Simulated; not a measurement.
# Al2O3: a line through a two-coordinate scan, part 2 of 2

How does the energy of Al2O3 (R-3c, No. 167; 10 atoms in the cell) vary with amplitude of mode 5 (373 cm⁻¹), at amplitude of mode 10 (419 cm⁻¹) = 0.000 Å?

DFT LDA, scalar-relativistic, plane waves, PAW.

## 8. The run at (0.030 Å, 0.000 Å)

input.yaml reads:

```yaml
crystal:
  lattice:
    - [2.3644468718, 1.3651140379, 4.2965541833]
    - [-2.3644468718, 1.3651140379, 4.2965541833]
    - [0.0, -2.7302280758, 4.2965541833]
  atoms:
    - { symbol: Al, position: [0.8515672287, 0.8518276562, 0.8525522626] }
    - { symbol: Al, position: [0.6481697666, 0.6484346617, 0.6474484242] }
    - { symbol: Al, position: [0.1484327713, 0.1481723438, 0.1474477374] }
    - { symbol: Al, position: [0.3518302334, 0.3515653383, 0.3525515758] }
    - { symbol: O, position: [0.0560374706, 0.4439844593, 0.7499918005] }
    - { symbol: O, position: [0.7531399336, 0.0515315716, 0.4400705704] }
    - { symbol: O, position: [0.4484582385, 0.7468682659, 0.0599176896] }
    - { symbol: O, position: [0.9439625294, 0.5560155407, 0.2500081995] }
    - { symbol: O, position: [0.2468600664, 0.9484684284, 0.5599294296] }
    - { symbol: O, position: [0.5515417615, 0.2531317341, 0.9400823104] }
basis:
  ecutwfc: 520.0
kpoints:
  mp_grid: { grid: [6, 6, 6] }
hamiltonian:
  xc: lda
  pseudopotentials: { kind: paw, paw: { folder: soft_1 } }
scf:
  occupations: { method: gaussian, width: 0.05 }
output:
  forces: true
  stress: true
  eigenvalues: true
  write_density: true
  write_potential: true
  elf: true
  volumetric_format: npy
```

On the command line:

```bash
$ dft run input.yaml --threads 4 --pin off --max-ram 8192MiB --backend cpu --events-out ev --progress --plain --runs-dir out
```

The log of the run, shortened:

```text
[...]
SCF converged after 8 iterations
Free energy (F): -5399.904874 eV
[...]
E sigma→0 (E₀):  -5399.904874 eV
Fermi energy:    10.854923 eV
[...]
--- Forces (eV/Å), atoms counted from 1 ---
  atom   1  Al     0.01215968     0.03401604     0.00685074
  atom   2  Al     0.01228880    -0.03400922    -0.00684964
  atom   3  Al    -0.01215968    -0.03401604    -0.00685074
  atom   4  Al    -0.01228880     0.03400922     0.00684964
  atom   5  O     -0.01306497    -0.00042490    -0.00046987
  atom   6  O     -0.14979804    -0.07050381     0.18764589
  atom   7  O     -0.14940596     0.07033447    -0.18717669
  atom   8  O      0.01306497     0.00042490     0.00046987
[...]
--- Stress (GPa, compression-positive) ---
        0.509038      -0.001301      -0.000029
       -0.001301      -0.458226       0.097193
       -0.000029       0.097193       0.042511
  P = ⅓ Tr σ = 0.0311 GPa (0.311 kbar)
--- Band table (eV; the first three rows and the last of 112) ---
[...]
```

Run time: 9.1 s. Hardware: 4 threads of Arm Neoverse V1, shared host; peak memory 0.6 GiB.

The maps below are laid out on this run's own conventional cell (a, b, c = 8.191, 4.729, 5.091 Å).

Density in a lattice plane of the grid's cell (edges 8.19 and 4.73 Å, at 0.245 of the third edge), which holds O.

Values in e/Å³, 6 rows by 12 columns:
```
0.82 0.18 1.41 7.60 1.27 0.18 0.92 7.64 1.92 0.25 2.17 7.53
0.20 0.10 0.43 1.45 0.39 0.09 0.21 0.65 0.30 0.09 0.32 0.66
0.38 1.07 0.52 0.22 0.56 1.06 0.35 0.13 0.27 0.46 0.27 0.13
0.92 7.64 1.92 0.25 2.17 7.53 0.82 0.18 1.41 7.60 1.27 0.18
0.21 0.65 0.30 0.09 0.32 0.66 0.20 0.10 0.43 1.45 0.39 0.09
0.35 0.13 0.27 0.46 0.27 0.13 0.38 1.07 0.52 0.22 0.56 1.06
```
Columns run along the first of these edges and rows up along the second, over one cell in 12 and 6 even steps from the bottom left corner. Atoms in the plane (fractional): O at (0.25, 0.81), O at (0.75, 0.31), O at (0.40, 0.35), O at (0.90, 0.85), O at (0.10, 0.35), O at (0.60, 0.85).

ELF in the same plane.

Ten even steps from '0' (0.04) to '9' (0.84):
```
941599999515997895159879
931697489614984695159548
710498689402799983049999
200158984000279851015997
122102320122013200000231
799862126899620157774102
997895159879941599999515
984695159548931697489614
799983049999710498689402
279851015997200158984000
013200000231122102320122
620157774102799862126899
```
Columns run along the first of these edges and rows up along the second, over one cell in 24 and 12 even steps from the bottom left corner. Atoms in the plane (fractional): O at (0.25, 0.81), O at (0.75, 0.31), O at (0.40, 0.35), O at (0.90, 0.85), O at (0.10, 0.35), O at (0.60, 0.85).

Both are smooth fields of the valence electrons: close to the nuclei they are not physical.

The highest ELF values outside the cores: 0.86 on the O–Al line, 0.7 Å from O; 0.85 in the shell around O, 0.6 Å from O.

On the map this point reads 0.015 eV.

## 9. Grid point (0.060 Å, 0.000 Å)

input.yaml reads:

```yaml
crystal:
  lattice:
    - [2.3644468718, 1.3651140379, 4.2965541833]
    - [-2.3644468718, 1.3651140379, 4.2965541833]
    - [0.0, -2.7302280758, 4.2965541833]
  atoms:
    - { symbol: Al, position: [0.8511520749, 0.8516729299, 0.8531221427] }
    - { symbol: Al, position: [0.6483219157, 0.6488517059, 0.6468792309] }
    - { symbol: Al, position: [0.1488479251, 0.1483270701, 0.1468778573] }
    - { symbol: Al, position: [0.3516780843, 0.3511482941, 0.3531207691] }
    - { symbol: O, position: [0.0562460305, 0.4437978292, 0.749983601] }
    - { symbol: O, position: [0.7562798671, 0.0472342326, 0.4359700515] }
    - { symbol: O, position: [0.4527453875, 0.7437365319, 0.0640064686] }
    - { symbol: O, position: [0.9437539695, 0.5562021708, 0.250016399] }
    - { symbol: O, position: [0.2437201329, 0.9527657674, 0.5640299485] }
    - { symbol: O, position: [0.5472546125, 0.2562634681, 0.9359935314] }
basis:
  ecutwfc: 520.0
kpoints:
  mp_grid: { grid: [6, 6, 6] }
hamiltonian:
  xc: lda
  pseudopotentials: { kind: paw, paw: { folder: soft_1 } }
scf:
  occupations: { method: gaussian, width: 0.05 }
output:
  forces: true
  stress: true
  eigenvalues: true
```

On the command line:

```bash
$ dft run input.yaml --threads 4 --pin off --max-ram 8192MiB --backend cpu --events-out ev --progress --plain --runs-dir out
```

The log of the run, shortened:

```text
Warning: <dir> the record states the generating functional pbe (its physics header spells it `PBE`), which answers neither for hamiltonian.xc's functional nor for the lda family's — results may be inconsistent (PPs are generated against a specific XC)
[...]
Warning: RAYON_NUM_THREADS=4 ignored (pool sized by the plan → 4); use --threads N
[...]
[... 4 set-up lines as earlier in the session ...]
[...]
Crystal: 10 atoms, lattice volume = 83.209 Å³
Basis set: ecut = 520 eV, 2259 PW (Γ)
Bands: 34, of which v1, the nominal top of the filled ones, is band 24 counted from 1 (23 counted from 0)
[... 2 set-up lines as earlier in the session ...]
k-points: 112 of 216
[...]
SCF iter   1: F=—  HF=-5403.564511 eV  |F-HF|=—  |Δ(HF+E_count)|=         —  Δρ=1.23e-1  dr2=1.16e1  ethr=3.10e-3  ⟨swp⟩=7.6  Hψ=19551  notcnv=0  defer=28
[...]
SCF iter   9: F=-5399.858828 eV  HF=-5399.858828 eV  |F-HF|=1.31e-8  |Δ(HF+E_count)|=   7.70e-8  Δρ=5.31e-6  dr2=1.58e-8  ethr=2.08e-10  ⟨swp⟩=12.5  Hψ=17013  notcnv=0
[...]
SCF converged after 9 iterations
Free energy (F): -5399.858828 eV
[...]
E sigma→0 (E₀):  -5399.858828 eV
Fermi energy:    10.859201 eV
[...]
--- Forces (eV/Å), atoms counted from 1 ---
  atom   1  Al     0.03153654     0.07223948     0.02758108
  atom   2  Al     0.03176427    -0.07229004    -0.02757242
  atom   3  Al    -0.03153654    -0.07223948    -0.02758108
  atom   4  Al    -0.03176427     0.07229004     0.02757242
  atom   5  O     -0.03805408    -0.00084212    -0.00091477
  atom   6  O     -0.31043518    -0.12438935     0.38092139
  atom   7  O     -0.30958393     0.12419196    -0.38001135
  atom   8  O      0.03805408     0.00084212     0.00091477
[...]
--- Stress (GPa, compression-positive) ---
        1.008779      -0.002863       0.000206
       -0.002863      -0.796455       0.247868
        0.000206       0.247868       0.177588
  P = ⅓ Tr σ = 0.1300 GPa (1.300 kbar)
--- Band table (eV; the first three rows and the last of 112) ---
[...]
```

Wall time 7.2 s (4 threads of Arm Neoverse V1, shared host); peak memory 0.59 GiB.

On the map this point reads 0.061 eV.

## 10. Point (0.091 Å, 0.000 Å)

input.yaml reads:

```yaml
crystal:
  lattice:
    - [2.3644468718, 1.3651140379, 4.2965541833]
    - [-2.3644468718, 1.3651140379, 4.2965541833]
    - [0.0, -2.7302280758, 4.2965541833]
  atoms:
    - { symbol: Al, position: [0.8507369211, 0.8515182036, 0.8536920229] }
    - { symbol: Al, position: [0.6484740648, 0.6492687502, 0.6463100375] }
    - { symbol: Al, position: [0.1492630789, 0.1484817964, 0.1463079771] }
    - { symbol: Al, position: [0.3515259352, 0.3507312498, 0.3536899625] }
    - { symbol: O, position: [0.0564545905, 0.4436111991, 0.7499754015] }
    - { symbol: O, position: [0.7594198007, 0.0429368936, 0.4318695325] }
    - { symbol: O, position: [0.4570325366, 0.7406047978, 0.0680952477] }
    - { symbol: O, position: [0.9435454095, 0.5563888009, 0.2500245985] }
    - { symbol: O, position: [0.2405801993, 0.9570631064, 0.5681304675] }
    - { symbol: O, position: [0.5429674634, 0.2593952022, 0.9319047523] }
basis:
  ecutwfc: 520.0
kpoints:
  mp_grid: { grid: [6, 6, 6] }
hamiltonian:
  xc: lda
  pseudopotentials: { kind: paw, paw: { folder: soft_1 } }
scf:
  occupations: { method: gaussian, width: 0.05 }
output:
  forces: true
  stress: true
  eigenvalues: true
```

On the command line:

```bash
$ dft run input.yaml --threads 4 --pin off --max-ram 8192MiB --backend cpu --events-out ev --progress --plain --runs-dir out
```

The log of the run, shortened:

```text
Warning: <dir> the record states the generating functional pbe (its physics header spells it `PBE`), which answers neither for hamiltonian.xc's functional nor for the lda family's — results may be inconsistent (PPs are generated against a specific XC)
[...]
Warning: RAYON_NUM_THREADS=4 ignored (pool sized by the plan → 4); use --threads N
[...]
[... 4 set-up lines as earlier in the session ...]
[...]
Crystal: 10 atoms, lattice volume = 83.209 Å³
Basis set: ecut = 520 eV, 2259 PW (Γ)
Bands: 34, of which v1, the nominal top of the filled ones, is band 24 counted from 1 (23 counted from 0)
[... 2 set-up lines as earlier in the session ...]
k-points: 112 of 216
[...]
SCF iter   1: F=—  HF=-5403.498253 eV  |F-HF|=—  |Δ(HF+E_count)|=         —  Δρ=1.23e-1  dr2=1.17e1  ethr=3.10e-3  ⟨swp⟩=7.6  Hψ=19481  notcnv=0  defer=35
[...]
SCF iter   9: F=-5399.781204 eV  HF=-5399.781204 eV  |F-HF|=1.03e-8  |Δ(HF+E_count)|=   6.77e-8  Δρ=4.71e-6  dr2=1.22e-8  ethr=2.08e-10  ⟨swp⟩=12.3  Hψ=16950  notcnv=0
[...]
SCF converged after 9 iterations
Free energy (F): -5399.781204 eV
[...]
E sigma→0 (E₀):  -5399.781204 eV
Fermi energy:    10.858709 eV
[...]
--- Forces (eV/Å), atoms counted from 1 ---
  atom   1  Al     0.05789629     0.11553854     0.06212797
  atom   2  Al     0.05820839    -0.11572139    -0.06210279
  atom   3  Al    -0.05789629    -0.11553854    -0.06212797
  atom   4  Al    -0.05820839     0.11572139     0.06210279
  atom   5  O     -0.07547389    -0.00125287    -0.00133687
  atom   6  O     -0.48186458    -0.16096197     0.58029525
  atom   7  O     -0.48049380     0.16087426    -0.57897461
  atom   8  O      0.07547389     0.00125287     0.00133687
[...]
--- Stress (GPa, compression-positive) ---
        1.496469      -0.004665       0.000757
       -0.004665      -1.009353       0.447602
        0.000757       0.447602       0.409554
  P = ⅓ Tr σ = 0.2989 GPa (2.989 kbar)
--- Band table (eV; the first three rows and the last of 112) ---
[...]
```

It took 7.3 s on 4 threads of Arm Neoverse V1, shared host; peak memory 0.59 GiB.

That is 0.139 eV from the zero.

## 11. The run at (0.121 Å, 0.000 Å)

input.yaml reads:

```yaml
crystal:
  lattice:
    - [2.3644468718, 1.3651140379, 4.2965541833]
    - [-2.3644468718, 1.3651140379, 4.2965541833]
    - [0.0, -2.7302280758, 4.2965541833]
  atoms:
    - { symbol: Al, position: [0.8503217673, 0.8513634773, 0.854261903] }
    - { symbol: Al, position: [0.6486262139, 0.6496857944, 0.6457408442] }
    - { symbol: Al, position: [0.1496782327, 0.1486365227, 0.145738097] }
    - { symbol: Al, position: [0.3513737861, 0.3503142056, 0.3542591558] }
    - { symbol: O, position: [0.0566631505, 0.443424569, 0.749967202] }
    - { symbol: O, position: [0.7625597343, 0.0386395546, 0.4277690136] }
    - { symbol: O, position: [0.4613196856, 0.7374730637, 0.0721840267] }
    - { symbol: O, position: [0.9433368495, 0.556575431, 0.250032798] }
    - { symbol: O, position: [0.2374402657, 0.9613604454, 0.5722309864] }
    - { symbol: O, position: [0.5386803144, 0.2625269363, 0.9278159733] }
basis:
  ecutwfc: 520.0
kpoints:
  mp_grid: { grid: [6, 6, 6] }
hamiltonian:
  xc: lda
  pseudopotentials: { kind: paw, paw: { folder: soft_1 } }
scf:
  occupations: { method: gaussian, width: 0.05 }
output:
  forces: true
  stress: true
  eigenvalues: true
```

On the command line:

```bash
$ dft run input.yaml --threads 4 --pin off --max-ram 8192MiB --backend cpu --events-out ev --progress --plain --runs-dir out
```

The log of the run, shortened:

```text
[...]
SCF converged after 8 iterations
Free energy (F): -5399.671258 eV
[...]
E sigma→0 (E₀):  -5399.671258 eV
Fermi energy:    10.855133 eV
[...]
--- Forces (eV/Å), atoms counted from 1 ---
  atom   1  Al     0.09101102     0.16475752     0.11034999
  atom   2  Al     0.09139111    -0.16514131    -0.11029397
  atom   3  Al    -0.09101102    -0.16475752    -0.11034999
  atom   4  Al    -0.09139111     0.16514131     0.11029397
  atom   5  O     -0.12610879    -0.00165607    -0.00173875
  atom   6  O     -0.66387945    -0.17982945     0.78625636
  atom   7  O     -0.66193736     0.17998692    -0.78455673
  atom   8  O      0.12610879     0.00165607     0.00173875
[...]
--- Stress (GPa, compression-positive) ---
        1.971114      -0.006693       0.001616
       -0.006693      -1.090854       0.692492
        0.001616       0.692492       0.743534
  P = ⅓ Tr σ = 0.5413 GPa (5.413 kbar)
--- Band table (eV; the first three rows and the last of 112) ---
[...]
```

It took 7.8 s on 4 threads of Arm Neoverse V1, shared host; peak memory 0.59 GiB.

Energy on the map's scale: 0.249 eV.

## 12. Point (0.151 Å, 0.000 Å)

input.yaml reads:

```yaml
crystal:
  lattice:
    - [2.3644468718, 1.3651140379, 4.2965541833]
    - [-2.3644468718, 1.3651140379, 4.2965541833]
    - [0.0, -2.7302280758, 4.2965541833]
  atoms:
    - { symbol: Al, position: [0.8499066135, 0.8512087509, 0.8548317831] }
    - { symbol: Al, position: [0.648778363, 0.6501028386, 0.6451716509] }
    - { symbol: Al, position: [0.1500933865, 0.1487912491, 0.1451682169] }
    - { symbol: Al, position: [0.351221637, 0.3498971614, 0.3548283491] }
    - { symbol: O, position: [0.0568717105, 0.4432379388, 0.7499590025] }
    - { symbol: O, position: [0.7656996679, 0.0343422156, 0.4236684946] }
    - { symbol: O, position: [0.4656068347, 0.7343413297, 0.0762728057] }
    - { symbol: O, position: [0.9431282895, 0.5567620612, 0.2500409975] }
    - { symbol: O, position: [0.2343003321, 0.9656577844, 0.5763315054] }
    - { symbol: O, position: [0.5343931653, 0.2656586703, 0.9237271943] }
basis:
  ecutwfc: 520.0
kpoints:
  mp_grid: { grid: [6, 6, 6] }
hamiltonian:
  xc: lda
  pseudopotentials: { kind: paw, paw: { folder: soft_1 } }
scf:
  occupations: { method: gaussian, width: 0.05 }
output:
  forces: true
  stress: true
  eigenvalues: true
  write_density: true
  write_potential: true
  elf: true
  volumetric_format: npy
```

On the command line:

```bash
$ dft run input.yaml --threads 4 --pin off --max-ram 8192MiB --backend cpu --events-out ev --progress --plain --runs-dir out
```

The log of the run, shortened:

```text
Warning: <dir> the record states the generating functional pbe (its physics header spells it `PBE`), which answers neither for hamiltonian.xc's functional nor for the lda family's — results may be inconsistent (PPs are generated against a specific XC)
[...]
Warning: RAYON_NUM_THREADS=4 ignored (pool sized by the plan → 4); use --threads N
[...]
[... 4 set-up lines as earlier in the session ...]
[...]
Crystal: 10 atoms, lattice volume = 83.209 Å³
Basis set: ecut = 520 eV, 2259 PW (Γ)
Bands: 34, of which v1, the nominal top of the filled ones, is band 24 counted from 1 (23 counted from 0)
[... 2 set-up lines as earlier in the session ...]
k-points: 112 of 216
[...]
SCF iter   1: F=—  HF=-5403.282453 eV  |F-HF|=—  |Δ(HF+E_count)|=         —  Δρ=1.24e-1  dr2=1.18e1  ethr=3.10e-3  ⟨swp⟩=7.5  Hψ=19352  notcnv=0  defer=37
[...]
SCF iter   8: F=-5399.528223 eV  HF=-5399.528223 eV  |F-HF|=5.45e-9  |Δ(HF+E_count)|=   2.63e-7  Δρ=4.91e-6  dr2=1.25e-8  ethr=2.08e-10  ⟨swp⟩=7.6  Hψ=24570  notcnv=0
[...]
SCF converged after 8 iterations
Free energy (F): -5399.528223 eV
[...]
E sigma→0 (E₀):  -5399.528223 eV
Fermi energy:    10.852412 eV
[...]
--- Forces (eV/Å), atoms counted from 1 ---
  atom   1  Al     0.13072479     0.22060289     0.17198275
  atom   2  Al     0.13114918    -0.22124546    -0.17187148
  atom   3  Al    -0.13072479    -0.22060289    -0.17198275
  atom   4  Al    -0.13114918     0.22124546     0.17187148
  atom   5  O     -0.19080772    -0.00204977    -0.00212355
  atom   6  O     -0.85618132    -0.18072149     0.99926936
  atom   7  O     -0.85362475     0.18125484    -0.99722430
  atom   8  O      0.19080772     0.00204977     0.00212355
[...]
--- Stress (GPa, compression-positive) ---
        2.432695      -0.008932       0.002774
       -0.008932      -1.035220       0.980194
        0.002774       0.980194       1.184268
  P = ⅓ Tr σ = 0.8606 GPa (8.606 kbar)
--- Band table (eV; the first three rows and the last of 112) ---
[...]
```

Wall time 10 s (4 threads of Arm Neoverse V1, shared host); peak memory 0.6 GiB.

Energy on the map's scale: 0.392 eV.

## 13. Results

What follows sums up all 2 parts.

```
amplitude of mode 5 (373 cm⁻¹), largest displacement (Å)  step  energy (eV)  slope (eV per Å)  pressure (GPa)  band gap on the k-mesh (eV)  largest force on an atom (eV/Å)
                                                  −0.151     3        0.362              −4.7            0.72                         6.07                             1.19
                                                  −0.121     4        0.234              −3.8            0.47                         6.17                             0.96
                                                  −0.091     5        0.133              −2.9            0.27                         6.26                             0.72
                                                  −0.060     6        0.059              −2.0            0.12                         6.33                             0.49
                                                  −0.030     7        0.015              −1.0            0.03                         6.40                             0.24
                                                   0.000     –        0.000               0.0            0.00                         6.44                             0.00
                                                   0.030     8        0.015               1.0            0.03                         6.42                             0.25
                                                   0.060     9        0.061               2.0            0.13                         6.38                             0.51
                                                   0.091    10        0.139               3.1            0.30                         6.34                             0.77
                                                   0.121    11        0.249               4.2            0.54                         6.29                             1.04
                                                   0.151    12        0.392               5.3            0.86                         6.21                             1.33
```

Energies count from the relaxed high-symmetry cell. Rows without a step come from runs not printed here or follow by symmetry. Slopes come from the forces (and the stress, where the cell changes), not from differences of energies.

**Reading.** Along the line the energy is lowest at 0.000 Å, 0.000 eV from the zero. A fit to energies and slopes at the lowest point and its two neighbours puts the minimum at 0.0000 Å, with a curvature of about 33 eV per Å². The highest point computed, at 0.151 Å, lies 0.392 eV above the lowest. This is one cut through a surface in two coordinates; it holds the lowest point sampled, which need not be a minimum. A rigid map gives upper bounds: relaxing the other coordinates can only lower a point.

These are semilocal Kohn-Sham gaps, which aren't the measured quantity. Such gaps usually fall short of the measured ones.
